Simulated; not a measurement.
# ZnS (Wurtzite-2H): a point defect seen from the nuclei (N on an S site), part 3 of 3

How do the nuclei near a point defect see it? The defect is N on an S site in ZnS (Wurtzite-2H) (cell charge -1), first unrelaxed. The cell is a supercell built from a structure deposited in the COD. Planned: a single point, then a relaxation, then a check of width with method.

DFT, PBE, plane-wave PAW, default files, scalar-relativistic, as far as a step names no other. Earlier steps stand in the parts before.

## 4. Trying other settings (scf.occupations.width removed, scf.occupations.method = tetrahedron)

File input.yaml:

```yaml
crystal:
  lattice:
    - [7.622, 0.0, 0.0]
    - [-3.811, 6.6008456276, 0.0]
    - [0.0, 0.0, 12.468]
  atoms:
    - { symbol: Zn, position: [0.1666666666, 0.3333333334, 0.0] }
    - { symbol: Zn, position: [0.1666666666, 0.3333333334, 0.5] }
    - { symbol: Zn, position: [0.1666666666, 0.8333333334, 0.0] }
    - { symbol: Zn, position: [0.1666666666, 0.8333333334, 0.5] }
    - { symbol: Zn, position: [0.6666666666, 0.3333333334, 0.0] }
    - { symbol: Zn, position: [0.6666666666, 0.3333333334, 0.5] }
    - { symbol: Zn, position: [0.6666666666, 0.8333333334, 0.0] }
    - { symbol: Zn, position: [0.6666666666, 0.8333333334, 0.5] }
    - { symbol: Zn, position: [0.3333333334, 0.1666666666, 0.25] }
    - { symbol: Zn, position: [0.3333333334, 0.1666666666, 0.75] }
    - { symbol: Zn, position: [0.3333333334, 0.6666666666, 0.25] }
    - { symbol: Zn, position: [0.3333333334, 0.6666666666, 0.75] }
    - { symbol: Zn, position: [0.8333333334, 0.1666666666, 0.25] }
    - { symbol: Zn, position: [0.8333333334, 0.1666666666, 0.75] }
    - { symbol: Zn, position: [0.8333333334, 0.6666666666, 0.25] }
    - { symbol: Zn, position: [0.8333333334, 0.6666666666, 0.75] }
    - { symbol: "N", position: [0.1666666666, 0.3333333334, 0.1925] }
    - { symbol: S, position: [0.1666666666, 0.3333333334, 0.6925] }
    - { symbol: S, position: [0.1666666666, 0.8333333334, 0.1925] }
    - { symbol: S, position: [0.1666666666, 0.8333333334, 0.6925] }
    - { symbol: S, position: [0.6666666666, 0.3333333334, 0.1925] }
    - { symbol: S, position: [0.6666666666, 0.3333333334, 0.6925] }
    - { symbol: S, position: [0.6666666666, 0.8333333334, 0.1925] }
    - { symbol: S, position: [0.6666666666, 0.8333333334, 0.6925] }
    - { symbol: S, position: [0.3333333334, 0.1666666666, 0.4425] }
    - { symbol: S, position: [0.3333333334, 0.1666666666, 0.9425] }
    - { symbol: S, position: [0.3333333334, 0.6666666666, 0.4425] }
    - { symbol: S, position: [0.3333333334, 0.6666666666, 0.9425] }
    - { symbol: S, position: [0.8333333334, 0.1666666666, 0.4425] }
    - { symbol: S, position: [0.8333333334, 0.1666666666, 0.9425] }
    - { symbol: S, position: [0.8333333334, 0.6666666666, 0.4425] }
    - { symbol: S, position: [0.8333333334, 0.6666666666, 0.9425] }
total_charge: -1
kpoints:
  mp_grid: { grid: [3, 3, 2] }
scf:
  occupations: { method: tetrahedron }
hamiltonian:
  xc: pbe
  pseudopotentials: { kind: paw }
output:
  forces: true
  stress: true
  populations: true
  efg:
    quadrupole_moments_barn: { Zn: 0.122, "N": 0.02044, S: -0.0694 }
    contact_densities: true
```

Run with:

```bash
dft run input.yaml --threads 1 --pin off --max-ram 3072MiB --backend cpu --events-out ev --progress --plain --runs-dir out
```

Log:

```text
Warning: output.forces, output.stress, relax.cell or npt_langevin: where a Kohn–Sham band that disperses or a degenerate level is filled in part under the method tetrahedron, the forces or the stress that this run publishes need not agree with its energy (scf.occupations.method in the input reference, under Limitations); prefer a smearing scheme for the forces or the stress
Warning: RAYON_NUM_THREADS=1 ignored (pool sized by the plan → 1); use --threads N
band count auto-derived: 179 (N_el = 288.0; filled up to band 144; 176 by the electrons, moments and atoms)
Engine: dft, x86_64-unknown-linux-gnu
Pseudopotentials: kind: paw
Pseudopotential: Zn, paw, valence charge 12, recommended cutoff 420 eV (normal), Zn.paw
Pseudopotential: N, paw, valence charge 5, recommended cutoff 420 eV (normal), N.paw
Pseudopotential: S, paw, valence charge 6, recommended cutoff 420 eV (normal), S.paw
Functional definition: PBE
  parameter kappa = 0.804
  parameter beta = 0.06672455060314922
  exchange = pbe_x(kappa = kappa, mu = beta*pi^2/3)
  correlation = pbe_c(beta = beta)
Crystal: 32 atoms, lattice volume = 627.286 Å³
Basis set: ecut = 420 eV, 12287 PW (Γ), exchange–correlation on 108×108×180 points (8 copies of the dense FFT grid, shifted against one another)
Bands: 179, of which v1, the nominal top of the filled ones, is band 144 counted from 1 (143 counted from 0)
Symmetry: 6 space group operations
Space group: P3m1 (ITA 156), of the structure as read, at distance tolerance 8.6e-5 Å
k-points: 6 of 18 (time reversal used)
Non-local potential: Zn, projectors of the file, l = 0: 2, l = 1: 2, l = 2: 3, l = 3: 1
Non-local potential: N, projectors of the file, l = 0: 2, l = 1: 2, l = 2: 1
Non-local potential: S, projectors of the file, l = 0: 2, l = 1: 2, l = 2: 2
PAW form: soft (Blöchl's): semilocal exchange-correlation on the pseudo side does not see the compensation charge
PAW one-centre angular grid: Zn, 590 points (default); XC on 64 Gauss nodes
PAW one-centre angular grid: N, 110 points (default); XC on 64 Gauss nodes
PAW one-centre angular grid: S, 110 points (default); XC on 64 Gauss nodes
Initial density: superposition of atomic densities (neutral atoms scaled as one to the charged cell's electrons: chi_scale 0, normalization atom), corrected by the library's trained network
Initial wavefunctions: pseudopotential atomic-orbital guess
Functional: x = pbe(κ = 0.804, μ = 0.2195149727645171), c = pbe(β = 0.06672455060314922)
SCF iter   1: F=—  HF=-67034.728180 eV  |F-HF|=—  |Δ(HF+E_count)|=         —  Δρ=1.73e-2  dr2=1.88e0  ethr=1.77e-3  ⟨swp⟩=6.7  Hψ=4603  notcnv=0  defer=67
preconditioner: auto → Resta (q_TF=auto, 2.396 Å⁻¹)  ε∞=6.8  [insulator: Δε(μ)=1.330 eV  Ē_g=10.472 eV  n_scr=134 (ndim 8)  ℏωp=25.2 eV  f_vac=0.042  ε∞_Penn≈6.8]
SCF iter   2: F=—  HF=-67034.317209 eV  |F-HF|=—  |Δ(HF+E_count)|=   4.11e-1  Δρ=5.58e-3  dr2=2.12e-1  ethr=6.51e-4  ⟨swp⟩=2.0  Hψ=2042  notcnv=0  defer=178
SCF iter   3: F=—  HF=-67034.226902 eV  |F-HF|=—  |Δ(HF+E_count)|=   9.03e-2  Δρ=2.60e-3  dr2=1.08e-1  ethr=7.36e-5  ⟨swp⟩=2.0  Hψ=2042  notcnv=0  defer=178
SCF iter   4: F=—  HF=-67034.200881 eV  |F-HF|=—  |Δ(HF+E_count)|=   2.60e-2  Δρ=1.23e-3  dr2=1.85e-2  ethr=3.73e-5  ⟨swp⟩=2.7  Hψ=1642  notcnv=0  defer=178
SCF iter   5: F=—  HF=-67034.201063 eV  |F-HF|=—  |Δ(HF+E_count)|=   1.82e-4  Δρ=1.35e-3  dr2=1.35e-2  ethr=6.42e-6  ⟨swp⟩=2.0  Hψ=2041  notcnv=0  defer=179
SCF iter   6: F=—  HF=-67034.198277 eV  |F-HF|=—  |Δ(HF+E_count)|=   2.79e-3  Δρ=1.78e-4  dr2=4.61e-4  ethr=4.69e-6  ⟨swp⟩=3.0  Hψ=1706  notcnv=0  defer=179
SCF iter   7: F=—  HF=-67034.198517 eV  |F-HF|=—  |Δ(HF+E_count)|=   2.41e-4  Δρ=8.48e-5  dr2=6.03e-5  ethr=1.60e-7  ⟨swp⟩=3.5  Hψ=1755  notcnv=0  defer=179
SCF iter   8: F=—  HF=-67034.198001 eV  |F-HF|=—  |Δ(HF+E_count)|=   5.17e-4  Δρ=7.27e-5  dr2=1.90e-5  ethr=2.09e-8  ⟨swp⟩=2.3  Hψ=1769  notcnv=0  defer=179
SCF iter   9: F=—  HF=-67034.197993 eV  |F-HF|=—  |Δ(HF+E_count)|=   7.54e-6  Δρ=1.89e-5  dr2=3.56e-6  ethr=6.59e-9  ⟨swp⟩=3.0  Hψ=1707  notcnv=0  defer=179
SCF iter  10: F=—  HF=-67034.197995 eV  |F-HF|=—  |Δ(HF+E_count)|=   2.40e-6  Δρ=5.75e-6  dr2=3.50e-7  ethr=1.24e-9  ⟨swp⟩=3.5  Hψ=1719  notcnv=0  defer=179
SCF iter  11: F=-67034.197996 eV  HF=-67034.197996 eV  |F-HF|=1.73e-8  |Δ(HF+E_count)|=   5.09e-7  Δρ=1.76e-6  dr2=2.61e-8  ethr=3.47e-11  ⟨swp⟩=10.8  Hψ=5685  notcnv=0
SCF 1 converged in 11 iterations: F = -67034.197996 eV  dr2 = 2.61e-8
SCF converged after 11 iterations
Stability not checked: this state was not tested for a lower state beside it, because cold or Methfessel-Paxton smearing, or corrected tetrahedra, fill the levels in a way that the test cannot read (fill_not_monotonic; see scf.lower_state_search)
Free energy (F): -67034.197996 eV
Harris-Foulkes:  -67034.197996 eV  (|F-HF|=1.73e-8)
Internal energy: -67034.197996 eV  (E = F + TS)
E sigma→0 (E₀):  -67034.197996 eV
Fermi energy:    7.018500 eV
--- Per-component energies (eV) ---
  E_band       = 54.418181
  E_kinetic    = 3839.687761
  E_local      = -32805.190505  (includes V_loc(G=0)·N_el)
  E_nonlocal   = 10304.540204
  E_hartree    = 13698.356310
  E_xc         = -3719.594750
  E_vxc        = -2229.614097  (∫ρ·V_xc dr)
  E_paw        = -38383.406139  (= ΣΔE_a)
  E_vpaw       = -6451.712589  (= ΣTr[D̂ρ^β])
  E_aug_tail   = -0.005875  (compensation charges beyond the density's cutoff)
  E_ewald      = -19968.585002
  E_smearing   = -0.000000  (= −TS)
  E_closure    = 0.000000  (closes the sum)
  E_deformation_potential = -11.719615  (in the stress; not in F)
  Σ components = -67034.197996   (vs F -67034.197996, Δ=0.00e0)
--- Forces (eV/Å), atoms counted from 1 ---
  atom   1  Zn     0.00000000    -0.00000000     2.60732918
  atom   2  Zn     0.00000000    -0.00000000     0.03094855
  atom   3  Zn     0.05293099     0.03055972     0.53927284
  atom   4  Zn     0.08491740     0.04902708     0.21766936
  atom   5  Zn     0.00000000    -0.06111944     0.53927284
  atom   6  Zn     0.00000000    -0.09805416     0.21766936
  atom   7  Zn    -0.05293099     0.03055972     0.53927284
  atom   8  Zn    -0.08491740     0.04902708     0.21766936
  atom   9  Zn    -2.09735524     1.21090861    -0.69470751
  atom  10  Zn     0.02473847    -0.01428276     0.50405542
  atom  11  Zn     0.00000000    -2.42181722    -0.69470751
  atom  12  Zn     0.00000000     0.02856553     0.50405542
  atom  13  Zn     2.09735524     1.21090861    -0.69470751
  atom  14  Zn    -0.02473847    -0.01428276     0.50405542
  atom  15  Zn     0.00000000     0.00000000     0.05670038
  atom  16  Zn     0.00000000     0.00000000     0.41859124
  atom  17  N      0.00000000    -0.00000000     0.00771656
  atom  18  S      0.00000000    -0.00000000    -0.31189857
  atom  19  S     -0.02363187    -0.01364386    -0.33766606
  atom  20  S     -0.04016963    -0.02319195    -0.32417233
  atom  21  S      0.00000000     0.02728773    -0.33766606
  atom  22  S      0.00000000     0.04638389    -0.32417233
  atom  23  S      0.02363187    -0.01364386    -0.33766606
  atom  24  S      0.04016963    -0.02319195    -0.32417233
  atom  25  S      0.05691073    -0.03285743    -0.04284871
  atom  26  S      0.07701502    -0.04446464    -0.58007356
  atom  27  S      0.00000000     0.06571485    -0.04284871
  atom  28  S      0.00000000     0.08892929    -0.58007356
  atom  29  S     -0.05691073    -0.03285743    -0.04284871
  atom  30  S     -0.07701502    -0.04446464    -0.58007356
  atom  31  S      0.00000000     0.00000000    -0.19793842
  atom  32  S      0.00000000     0.00000000    -0.45602041
  max |Σ_I F_I| component: 1.69e-5 eV/Å
--- Stress (GPa, compression-positive) ---
        1.332268       0.000000       0.000000
        0.000000       1.332268      -0.000000
        0.000000      -0.000000      -0.533130
  P = ⅓ Tr σ = 0.7105 GPa (7.105 kbar)
--- PAW observables at the nuclei: V_zz in 10²¹ V/m², potentials from the cell's mean, atoms counted from 1 ---
  atom   1  Zn V_zz =    +0.284539   η = 0.0000   by run symmetry: allowed   C_q = +0.8394 MHz
            electrostatic potential = -3941.917566 V   contact ρ = 166604.659012 e/Å³
  atom   2  Zn V_zz =    +2.165698   η = 0.0000   by run symmetry: allowed   C_q = +6.3887 MHz
            electrostatic potential = -3941.257692 V   contact ρ = 166604.081422 e/Å³
  atom   3  Zn V_zz =    +1.268945   η = 0.2126   by run symmetry: allowed   C_q = +3.7433 MHz
            electrostatic potential = -3941.319700 V   contact ρ = 166604.078063 e/Å³
  atom   4  Zn V_zz =    +2.238228   η = 0.1327   by run symmetry: allowed   C_q = +6.6027 MHz
            electrostatic potential = -3941.212935 V   contact ρ = 166604.492375 e/Å³
  atom   5  Zn V_zz =    +1.268945   η = 0.2126   by run symmetry: allowed   C_q = +3.7433 MHz
            electrostatic potential = -3941.319700 V   contact ρ = 166604.078064 e/Å³
  atom   6  Zn V_zz =    +2.238228   η = 0.1327   by run symmetry: allowed   C_q = +6.6027 MHz
            electrostatic potential = -3941.212935 V   contact ρ = 166604.492377 e/Å³
  atom   7  Zn V_zz =    +1.268945   η = 0.2126   by run symmetry: allowed   C_q = +3.7433 MHz
            electrostatic potential = -3941.319700 V   contact ρ = 166604.078063 e/Å³
  atom   8  Zn V_zz =    +2.238228   η = 0.1327   by run symmetry: allowed   C_q = +6.6027 MHz
            electrostatic potential = -3941.212935 V   contact ρ = 166604.492375 e/Å³
  atom   9  Zn V_zz =    +2.763770   η = 0.2705   by run symmetry: allowed   C_q = +8.1530 MHz
            electrostatic potential = -3942.192157 V   contact ρ = 166604.719684 e/Å³
  atom  10  Zn V_zz =    +1.130520   η = 0.0393   by run symmetry: allowed   C_q = +3.3350 MHz
            electrostatic potential = -3941.105697 V   contact ρ = 166604.395880 e/Å³
  atom  11  Zn V_zz =    +2.763770   η = 0.2705   by run symmetry: allowed   C_q = +8.1530 MHz
            electrostatic potential = -3942.192157 V   contact ρ = 166604.719683 e/Å³
  atom  12  Zn V_zz =    +1.130520   η = 0.0393   by run symmetry: allowed   C_q = +3.3350 MHz
            electrostatic potential = -3941.105697 V   contact ρ = 166604.395880 e/Å³
  atom  13  Zn V_zz =    +2.763770   η = 0.2705   by run symmetry: allowed   C_q = +8.1530 MHz
            electrostatic potential = -3942.192157 V   contact ρ = 166604.719684 e/Å³
  atom  14  Zn V_zz =    +1.130520   η = 0.0393   by run symmetry: allowed   C_q = +3.3350 MHz
            electrostatic potential = -3941.105697 V   contact ρ = 166604.395880 e/Å³
  atom  15  Zn V_zz =    +2.779978   η = 0.0000   by run symmetry: allowed   C_q = +8.2008 MHz
            electrostatic potential = -3941.499921 V   contact ρ = 166604.258636 e/Å³
  atom  16  Zn V_zz =    +1.499416   η = 0.0000   by run symmetry: allowed   C_q = +4.4232 MHz
            electrostatic potential = -3941.064626 V   contact ρ = 166604.320305 e/Å³
  atom  17  N  V_zz =    +0.470262   η = 0.0000   by run symmetry: allowed   C_q = +0.2324 MHz
            electrostatic potential = -515.148221 V   contact ρ = 1418.092794 e/Å³
  atom  18  S  V_zz =    -1.130246   η = 0.0000   by run symmetry: allowed   C_q = +1.8966 MHz
            electrostatic potential = -1632.608913 V   contact ρ = 19764.941221 e/Å³
  atom  19  S  V_zz =    -1.550082   η = 0.3278   by run symmetry: allowed   C_q = +2.6012 MHz
            electrostatic potential = -1633.166692 V   contact ρ = 19765.234551 e/Å³
  atom  20  S  V_zz =    -1.123222   η = 0.1098   by run symmetry: allowed   C_q = +1.8849 MHz
            electrostatic potential = -1632.615706 V   contact ρ = 19764.983328 e/Å³
  atom  21  S  V_zz =    -1.550082   η = 0.3278   by run symmetry: allowed   C_q = +2.6012 MHz
            electrostatic potential = -1633.166692 V   contact ρ = 19765.234551 e/Å³
  atom  22  S  V_zz =    -1.123222   η = 0.1098   by run symmetry: allowed   C_q = +1.8849 MHz
            electrostatic potential = -1632.615706 V   contact ρ = 19764.983328 e/Å³
  atom  23  S  V_zz =    -1.550082   η = 0.3278   by run symmetry: allowed   C_q = +2.6012 MHz
            electrostatic potential = -1633.166692 V   contact ρ = 19765.234551 e/Å³
  atom  24  S  V_zz =    -1.123222   η = 0.1098   by run symmetry: allowed   C_q = +1.8849 MHz
            electrostatic potential = -1632.615706 V   contact ρ = 19764.983328 e/Å³
  atom  25  S  V_zz =    -1.944188   η = 0.1989   by run symmetry: allowed   C_q = +3.2625 MHz
            electrostatic potential = -1632.865885 V   contact ρ = 19765.174897 e/Å³
  atom  26  S  V_zz =    -0.924371   η = 0.2517   by run symmetry: allowed   C_q = +1.5512 MHz
            electrostatic potential = -1632.861277 V   contact ρ = 19765.158633 e/Å³
  atom  27  S  V_zz =    -1.944188   η = 0.1989   by run symmetry: allowed   C_q = +3.2625 MHz
            electrostatic potential = -1632.865885 V   contact ρ = 19765.174897 e/Å³
  atom  28  S  V_zz =    -0.924371   η = 0.2517   by run symmetry: allowed   C_q = +1.5512 MHz
            electrostatic potential = -1632.861277 V   contact ρ = 19765.158633 e/Å³
  atom  29  S  V_zz =    -1.944188   η = 0.1989   by run symmetry: allowed   C_q = +3.2625 MHz
            electrostatic potential = -1632.865885 V   contact ρ = 19765.174897 e/Å³
  atom  30  S  V_zz =    -0.924371   η = 0.2517   by run symmetry: allowed   C_q = +1.5512 MHz
            electrostatic potential = -1632.861277 V   contact ρ = 19765.158633 e/Å³
  atom  31  S  V_zz =    -1.054328   η = 0.0000   by run symmetry: allowed   C_q = +1.7693 MHz
            electrostatic potential = -1632.727871 V   contact ρ = 19764.940304 e/Å³
  atom  32  S  V_zz =    -0.238218   η = 0.0000   by run symmetry: allowed   C_q = +0.3997 MHz
            electrostatic potential = -1632.733615 V   contact ρ = 19764.926809 e/Å³
--- Band table (eV; the first three rows and the last of 6) ---
[... 4 lines left out ...]
--- Löwdin populations: 32 sites ---
  site symbol       q [e]
     0     Zn     10.7587
     1     Zn     10.7201
     2     Zn     10.7196
     3     Zn     10.7252
     4     Zn     10.7196
     5     Zn     10.7252
     6     Zn     10.7196
     7     Zn     10.7252
     8     Zn     10.7612
     9     Zn     10.7246
    10     Zn     10.7612
    11     Zn     10.7246
    12     Zn     10.7612
    13     Zn     10.7246
    14     Zn     10.7205
    15     Zn     10.7238
    16      N      6.4700
    17      S      7.1030
    18      S      7.0967
    19      S      7.1038
    20      S      7.0967
    21      S      7.1038
    22      S      7.0967
    23      S      7.1038
    24      S      7.0988
    25      S      7.0968
    26      S      7.0988
    27      S      7.0968
    28      S      7.0988
    29      S      7.0968
    30      S      7.1010
    31      S      7.1009
  spilling = 0.011534 (of n_electrons = 288.000000)
```

Run time: 98 s. Hardware: 1 thread of an x86-64 CPU, shared host; peak memory 1.3 GiB.

At the end: gap on the mesh 0.74 eV, largest force 2.607 eV/Å, pressure 0.7 GPa.

What changed since step 2 (V_zz in 10²¹ V/m²; 12 of 16 rows, with the four largest changes of size):

```
site       atoms  V_zz, PBE  V_zz, new settings  η, PBE  η, new settings
   N          17       0.47                0.47    0.00             0.00
 Zn9   9, 11, 13       2.76                2.76    0.27             0.27
 Zn1           1       0.28                0.28    0.00             0.00
 S19  19, 21, 23      -1.55               -1.55    0.33             0.33
 S25  25, 27, 29      -1.94               -1.94    0.20             0.20
 S26  26, 28, 30      -0.92               -0.92    0.25             0.25
 Zn2           2       2.17                2.17    0.00             0.00
Zn15          15       2.78                2.78    0.00             0.00
 Zn3     3, 5, 7       1.27                1.27    0.21             0.21
 S31          31      -1.05               -1.05    0.00             0.00
 S18          18      -1.13               -1.13    0.00             0.00
 S20  20, 22, 24      -1.12               -1.12    0.11             0.11
```

The sizes of the gradients above 0.15 moved by less than 0.1 % at any site. The free energy stayed within 0.1 meV/atom.

## 5. Simulated spectra, from step 3

³³S (I = 3/2, Q = -69.40 mb) at 11.7 T, Larmor frequency 38.3 MHz. Second-order quadrupolar shifts of the central transition; chemical shifts are not computed, so all sites share one zero.

```
site  count  C_Q (MHz)     η  ν_Q (MHz)  δ_QIS (ppm)
 S25      3       2.48  0.40       1.24       -111.0
 S26      3      -3.03  0.90       1.51       -198.9
 S19      3       3.23  0.24       1.62       -181.9
 S20      3     -0.683  0.07      0.341         -8.0
```

³³S central transition, under fast magic-angle spinning:

kHz, intensity and a bar:
```
    -18.0          0 
    -17.2          1 
    -16.4          4 #
    -15.5          5 ##
    -14.7          6 ##
    -13.9          6 ##
    -13.1          6 ##
    -12.2          8 ###
    -11.4         14 ####
    -10.6         19 ######
     -9.8         29 #########
     -8.9         34 ##########
     -8.1         37 ###########
     -7.3         38 ###########
     -6.5         38 ###########
     -5.7         47 ##############
     -4.8         42 #############
     -4.0         46 ##############
     -3.2         48 ##############
     -2.4         41 ############
     -1.5         30 #########
     -0.7        100 ##############################
      0.1         89 ###########################
      0.9          0
```

## 6. Outcome

The summary covers parts 1 to 3.

| quantity | value |
| --- | --- |
| state (step 3) | gap on the mesh 1.83 eV, largest force 0.019 eV/Å, pressure 0.1 GPa |
| V_zz by site, step 3 (10²¹ V/m²) | N -0.25, Zn1 -8.27, Zn9 -8.00, S25 -1.48, S26 1.80, S19 -1.93, Zn2 0.32, Zn3 -1.16, … |
| largest C_Q in size, step 3 | 24.4 MHz, ⁶⁷Zn at Zn1 |
| step 3 (ions relaxed) against step 2 | 55 % in the median, over a factor of two at the site that moves most (small gradients counted from 0.15; Zn1, 0.28 to -8.27), with a change of sign at N, Zn9, Zn1 and others |
| step 4 (scf.occupations.width removed, scf.occupations.method = tetrahedron) against step 2, before relaxation | less than 0.1 % at any site |

What this shows: The largest gradient sits at Zn1 (1 N at 1.97 Å, 3 S at 2.43 Å). The runs allow no spin. The relaxation kept the symmetry P3m1, so a distorted place of lower energy may have been missed. Relaxing moved atoms by up to 0.41 Å and single gradients by over a factor of two in size at the worst site (55 % in the median) (gradients over 0.15 counted), so at some sites the starting positions were a poor guide. At 11.7 T the ³³S line of the largest coupling listed spans about 16 kHz under magic-angle spinning and 43 kHz static, from the quadrupolar part alone (no shift anisotropy). The defect repeats with the cell of 32 atoms, so it feels its images: sites between two images don't show the values beside a lone defect, and zeros or small values of η there can come from the images' arrangement. S and Zn carry a gradient in the pure host already, so the values there aren't the defect's effect alone. The relaxation keeps the site symmetry 3m of the start, so the impurity can move only along its axis; a start off the site could end lower. A uniform background compensates the cell's charge.

These are semilocal Kohn-Sham gaps, which aren't the measured quantity. Such gaps usually fall short of the measured ones.
